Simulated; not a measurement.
# BaAu2: one candidate structure, part 2 of 2

Where does BaAu2 go from the start given, structure reported for this formula (P6/mmm, No. 191)?

DFT PBE, scalar-relativistic, plane waves, PAW. Earlier steps stand in the parts before.

## Step 4: Relaxation repeated from the new cell

Contents of input.yaml:

```yaml
crystal:
  lattice:
    - [4.8776866008, 0.0, 0.0]
    - [-2.4388433004, 4.224200508, 0.0]
    - [0.0, 0.0, 4.2399301838]
  atoms:
    - { symbol: Ba, position: [0.0, 0.0, 0.0] }
    - { symbol: Au, position: [0.3333333333, 0.6666666667, 0.5] }
    - { symbol: Au, position: [0.6666666667, 0.3333333333, 0.5] }
basis:
  ecutwfc: 420
kpoints:
  mp_grid: { grid: [12, 12, 12] }
hamiltonian:
  xc: pbe
scf:
  occupations: { method: gaussian, width: 0.1 }
output:
  forces: true
  stress: true
  eigenvalues: true
relax:
  adjacent_minimum: "off"
  f_tol: 0.01
  max_steps: 80
  cell: { stress_tol: 0.05 }
```

Launch:

```console
$ dft run input.yaml --threads 1 --pin off --max-ram 2560MiB --backend cpu --events-out ev --progress --plain --runs-dir out
```

Output, cut to the lines that bear on the results:

```text
Warning: RAYON_NUM_THREADS=1 ignored (pool sized by the plan → 1); use --threads N
[...]
Pseudopotentials: kind: paw
Pseudopotential: Ba, paw, valence charge 10, recommended cutoff 420 eV (normal), Ba.paw
Pseudopotential: Au, paw, valence charge 19, recommended cutoff 420 eV (normal), Au.paw
Functional definition: PBE
[...]
Crystal: 3 atoms, lattice volume = 87.361 Å³
Basis set: ecut = 420 eV, 1701 PW (Γ), exchange–correlation on 72×72×60 points (8 copies of the dense FFT grid, shifted against one another)
Bands: 29, of which v1, the nominal top of the filled ones, is band 24 counted from 1 (23 counted from 0)
Symmetry: 24 space group operations
Space group: P6/mmm (ITA 191), of the structure as read, at distance tolerance 4.4e-5 Å
k-points: 133 of 1728
[...]
SCF iter   1: F=—  HF=-32250.483476 eV  |F-HF|=—  |Δ(HF+E_count)|=         —  Δρ=1.75e-3  dr2=5.26e-3  ethr=1.77e-3  ⟨swp⟩=7.9  Hψ=19186  notcnv=0
[...]
--- Forces (eV/Å), atoms counted from 1 ---
  atom   1  Ba     0.00000000     0.00000000     0.00000000
  atom   2  Au    -0.00000000    -0.00000000     0.00000000
  atom   3  Au     0.00000000     0.00000000     0.00000000
[...]
--- Stress (GPa, compression-positive) ---
       -0.007505       0.000000       0.000000
        0.000000      -0.007505       0.000000
       -0.000000       0.000000      -0.003252
  P = ⅓ Tr σ = -0.0061 GPa (-0.061 kbar)
--- Band table (eV; the first three rows and the last of 133) ---
[...]
--- Relaxed structure (1 steps of the walk, 1 accepted, 1 SCFs on fresh bases) ---
  F+E_penalty+E_count = -32250.48160326 eV   max|allowed force component| = 5.089e-17 eV/Å   (the final SCF, on the basis selected at the relaxed cell)
  cell:  # Å, volume = 87.3609 Å³
    - [4.877686600804754, 0.0, 0.0]
    - [-2.438843300402377, 4.224200507995882, 0.0]
    - [0.0, 0.0, 4.2399301838]
  atoms:
    - { symbol: Ba, position: [0.0, 0.0, 0.0] }
    - { symbol: Au, position: [0.33333333333333337, 0.6666666666666667, 0.5] }
    - { symbol: Au, position: [0.6666666666666667, 0.33333333333333337, 0.5] }
```

Run time: 19 s. Hardware: 1 thread of Intel Xeon 6975P-C (Granite Rapids), shared host; peak memory 0.59 GiB.

Step by step:

| step | E - E(step 1) (eV/cell) | largest force component (eV/Å) | pressure (GPa) | volume (Å³) |
| --- | --- | --- | --- | --- |
| 1 | 0.0000 | 0.0000 | -0.01 | 87.36 |
| 2 | 0.0000 | 0.0000 | -0.01 | 87.36 |

Step 1 is the start. Step 2 repeats the geometry before it on a plane-wave basis chosen anew for that cell, so its energy need not be comparable with the rows above.

|  | before | after | change |
| --- | --- | --- | --- |
| a (Å) | 4.878 | 4.878 | 0.0 % |
| b (Å) | 4.878 | 4.878 | 0.0 % |
| c (Å) | 4.240 | 4.240 | 0.0 % |
| volume (Å³/atom) | 29.12 | 29.12 | 0.0 % |
| shortest distance (Å) | 2.816 | 2.816 | 0.0 % |
| space group (0.01 Å) | P6/mmm | P6/mmm | same |

Forces and stress were held to the start's 24 operations: a distortion of lower symmetry was not tested.

## Step 5: Results

What follows sums up all 2 parts. Changes of volume or cell count from the first structure of part 1.

Formation energies count from the elements, computed with the same settings in runs not shown here.

```
                          quantity                                                                       value
                              cell  a = 4.878 Å, b = 4.878 Å, c = 4.240 Å, α = 90.00°, β = 90.00°, γ = 120.00°
                       space group                                                            P6/mmm (No. 191)
                            volume                                                               29.12 Å³/atom
                   gap on the mesh                                                                none (metal)
formation energy from the elements                                                              -0.763 eV/atom
```

What this shows: The space group stayed P6/mmm, and from the first guess the volume went from 27.44 to 29.12 Å³/atom. With -0.76 eV/atom it lies under the elements, which doesn't yet make it stable against other compounds of them. Spin-orbit coupling is left out for Au.
